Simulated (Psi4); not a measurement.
# BHLYP/cc-pVDZ run of CBr2F2 (dibromodifluoromethane)

Aim: the vertical singlet–triplet gap of CBr2F2 (dibromodifluoromethane) at BHLYP/cc-pVDZ, from 2 runs. 

The calculation is run with Psi4 1.11.

**Experimental background.**

NIST CCCBDB quotes, for the gas: dipole moment 0.66 D.

The runs below are set against these values where they give the same quantity.

## 1. The system as given

CBr2F2 has 5 atoms, charge 0, and is taken as a singlet. SMILES: `FC(F)(Br)Br`. The shape is that of a PBE0-D4/def2-TZVP optimisation.

Bond lengths: F1–C2 1.324 Å, C2–F3 1.324 Å, C2–Br4 1.933 Å, C2–Br5 1.933 Å. Angles: F1–C2–F3 108.1°, F1–C2–Br4 109.2°, F1–C2–Br5 109.2°, F3–C2–Br4 109.2°, F3–C2–Br5 109.2°, Br4–C2–Br5 111.7°.

## 2. A single-point energy at BHLYP/cc-pVDZ

Input file job.py:

```python
import psi4

psi4.set_memory(1600000000)
psi4.set_num_threads(1)
psi4.set_output_file('run.log', False)

geom = psi4.geometry("""
0 1
F     -0.970400    -0.113400     0.986300
C      0.004800    -0.087600     0.090900
F      0.914800    -0.981400     0.446600
Br    -0.709300    -0.561200    -1.642100
Br     0.810000     1.669900     0.077000
symmetry c1
""")

psi4.set_options(dict(puream=True, e_convergence=1e-09, d_convergence=1e-08, scf_type='pk', dft_radial_points=99, dft_spherical_points=590))

e = psi4.energy("bhhlyp/cc-pVDZ", molecule=geom)
print(f'bhhlyp/cc-pVDZ energy: {e:.10f} Eh')
for k, v in sorted(psi4.core.scalar_variables().items()):
    print(f'{k:45s} {v:18.10f}')
```

The run is started by

```console
$ python job.py
```

run.log:

```text
[...]
  Running in c1 symmetry.
[...]
  Nuclear repulsion =  629.560197423438240
[...]
  Multiplicity = 1
[...]
  Nalpha       = 47
  Nbeta        = 47
[...]
    Number of basis functions: 96
[...]
   @RKS iter   1: -5385.61003461872860   -2.78041e+00   9.53300e-03 ADIIS/DIIS
[...]
   @RKS iter  11: -5385.91990210925906   -1.18234e-11   5.41248e-09 DIIS
[...]
    Orbital Energies [Eh]
    ---------------------
    Doubly Occupied:
       1A   -485.659631     2A   -485.659627     3A    -63.579241
       4A    -63.579237     5A    -57.221180     6A    -57.221175
       7A    -57.218220     8A    -57.218215     9A    -57.218200
      10A    -57.218196    11A    -25.382471    12A    -25.382458
      13A    -10.879342    14A     -9.181778    15A     -9.181740
      16A     -6.930662    17A     -6.930657    18A     -6.917949
      19A     -6.917943    20A     -6.917905    21A     -6.917900
      22A     -2.900171    23A     -2.900165    24A     -2.895818
      25A     -2.895812    26A     -2.895795    27A     -2.895777
      28A     -2.884319    29A     -2.884317    30A     -2.884314
      31A     -2.884312    32A     -1.490913    33A     -1.421885
      34A     -0.967850    35A     -0.908795    36A     -0.789942
[...]
  @RKS Final Energy: -5385.91990210925906
   => Energetics <=
    Nuclear Repulsion Energy =            629.5601974234382396
    One-Electron Energy =               -8748.6620501755242003
    Two-Electron Energy =                2839.8676655810932061
    DFT Exchange-Correlation Energy =    -106.6857149382661873
    Empirical Dispersion Energy =           0.0000000000000000
    VV10 Nonlocal Energy =                  0.0000000000000000
    Total Energy =                      -5385.9199021092590556
[...]
 Multipole Moments:
 ------------------------------------------------------------------------------------
     Multipole            Electronic (a.u.)      Nuclear  (a.u.)        Total (a.u.)
 ------------------------------------------------------------------------------------
 L = 1.  Multiply by 2.5417464519 to convert [e a0] to [Debye]
 Dipole X            :          0.1784995           -0.1695889            0.0089107
 Dipole Y            :          2.5164827           -2.3906191            0.1258637
 Dipole Z            :         -3.4237293            3.2526270           -0.1711023
 Magnitude           :                                                    0.2125960
[...]
```

Standard output:

```text
bhhlyp/cc-pVDZ energy: -5385.9199021093 Eh
CURRENT ENERGY                                  -5385.9199021093
CURRENT REFERENCE ENERGY                        -5385.9199021093
DD SOLVATION ENERGY                                 0.0000000000
DFT FUNCTIONAL TOTAL ENERGY                     -5385.9199021093
DFT TOTAL ENERGY                                -5385.9199021093
DFT VV10 ENERGY                                     0.0000000000
DFT XC ENERGY                                    -106.6857149383
GRID ELECTRONS ALPHA                               46.9999999513
GRID ELECTRONS BETA                                46.9999999513
GRID ELECTRONS TOTAL                               93.9999999026
NUCLEAR REPULSION ENERGY                          629.5601974234
ONE-ELECTRON ENERGY                             -8748.6620501755
PCM POLARIZATION ENERGY                             0.0000000000
PE ENERGY                                           0.0000000000
SCF ITERATION ENERGY                            -5385.9199021093
SCF ITERATIONS                                     11.0000000000
SCF TOTAL ENERGY                                -5385.9199021093
TWO-ELECTRON ENERGY                              2839.8676655811
XC GRID RADIAL POINTS                              99.0000000000
XC GRID SPHERICAL POINTS                          590.0000000000
XC GRID TOTAL POINTS                           268021.0000000000
```

Run time: 36 s. Hardware: 1 thread of Intel Xeon 6975P-C (Granite Rapids), shared host; peak memory 0.89 GiB.

## 3. The triplet: energy and gradient at UBHLYP/cc-pVDZ

Input file job.in:

```
memory 1600 MB

molecule {
  0 3
  F     -0.970400    -0.113400     0.986300
  C      0.004800    -0.087600     0.090900
  F      0.914800    -0.981400     0.446600
  Br    -0.709300    -0.561200    -1.642100
  Br     0.810000     1.669900     0.077000
  units angstrom
  symmetry c1
  no_reorient
  no_com
}

set basis cc-pVDZ
set reference uks
set puream true
set e_convergence 1e-09
set d_convergence 1e-08
set scf_type pk
set dft_radial_points 99
set dft_spherical_points 590
set maxiter 200

energy_value, wavefunction = gradient("bhhlyp", return_wfn=True)
oeprop(wavefunction, "MULLIKEN_CHARGES", "DIPOLE", "QUADRUPOLE")
```

The run is started by

```console
$ psi4 -n 1 job.in job.out
```

job.out (excerpt; [...] marks lines left out):

```text
[...]
  Running in c1 symmetry.
[...]
  Nuclear repulsion =  629.560197423438240
[...]
  Multiplicity = 3
[...]
  Nalpha       = 48
  Nbeta        = 46
[...]
    Number of basis functions: 96
[...]
   @UKS iter   1: -5385.52673713823879   -2.69712e+00   8.25308e-03 DIIS/ADIIS
[...]
   @UKS iter  20: -5385.73259215145299   -3.20142e-10   7.46145e-09 DIIS
[...]
   @S^2 Observed:                2.010439724E+00
[...]
  @UKS Final Energy: -5385.73259215145299
   => Energetics <=
    Nuclear Repulsion Energy =            629.5601974234382396
    One-Electron Energy =               -8748.1570515746443562
    Two-Electron Energy =                2839.5691102485488955
    DFT Exchange-Correlation Energy =    -106.7048482487954715
    Empirical Dispersion Energy =           0.0000000000000000
    VV10 Nonlocal Energy =                  0.0000000000000000
    Total Energy =                      -5385.7325921514529909
[...]
  -Total Gradient:
     Atom            X                  Y                   Z
    ------   -----------------  -----------------  -----------------
       1       -0.000301961390     0.005721955180    -0.007148278779
       2        0.003643309487     0.053179463145    -0.072747066968
       3        0.001084064962     0.005072108356    -0.007541030161
       4        0.029718833939     0.014856993166     0.079918037640
       5       -0.034143874208    -0.078825156222     0.007511043792
[...]
 Multipole Moments:
 ------------------------------------------------------------------------------------
     Multipole            Electronic (a.u.)      Nuclear  (a.u.)        Total (a.u.)
 ------------------------------------------------------------------------------------
 L = 1.  Multiply by 2.5417464519 to convert [e a0] to [Debye]
 Dipole X            :         -5.7634436            5.7691449            0.0057013
 Dipole Y            :        -53.6257802           53.7167879            0.0910077
 Dipole Z            :         77.9893672          -78.1156088           -0.1262417
 Magnitude           :                                                    0.1557301
 L = 2.  Multiply by 1.3450342976 to convert [e a0^2] to [Debye ang]
 Quadrupole XX       :       -240.8710599          202.0479276          -38.8231323
 Quadrupole XY       :       -192.6009678          193.4857936            0.8848258
[...]
  Mulliken Charges: (a.u.)
   Center  Symbol    Alpha    Beta     Spin     Total
[...]
```

Wall time 2.5 min (1 thread of Intel Xeon 6975P-C (Granite Rapids), shared host); peak memory 0.91 GiB.

## 4. What came out

Level: BHLYP/cc-pVDZ.

| quantity | value |
| --- | --- |
| singlet: total energy | -5385.91990 Eh |
| singlet: dipole moment | 0.54 D |
| singlet: HOMO energy | -9.65 eV |
| singlet: LUMO energy | -0.45 eV |
| singlet: HOMO–LUMO gap | 9.20 eV |
| triplet: total energy | -5385.73259 Eh |
| triplet: dipole moment | 0.40 D |
| triplet: HOMO energy (highest over α and β) | -4.78 eV |
| triplet: ⟨S²⟩ | 2.010 |
| triplet: largest force on an atom | 4.638 eV/Å |
| vertical energy of the triplet above the singlet | 5.097 eV |

What this shows: At this shape the triplet lies 5.10 eV (118 kcal/mol) above the singlet. At BHLYP/cc-pVDZ: The measured dipole moment is 0.66 D (NIST CCCBDB); the computed value is 0.12 D (18 %) too low.
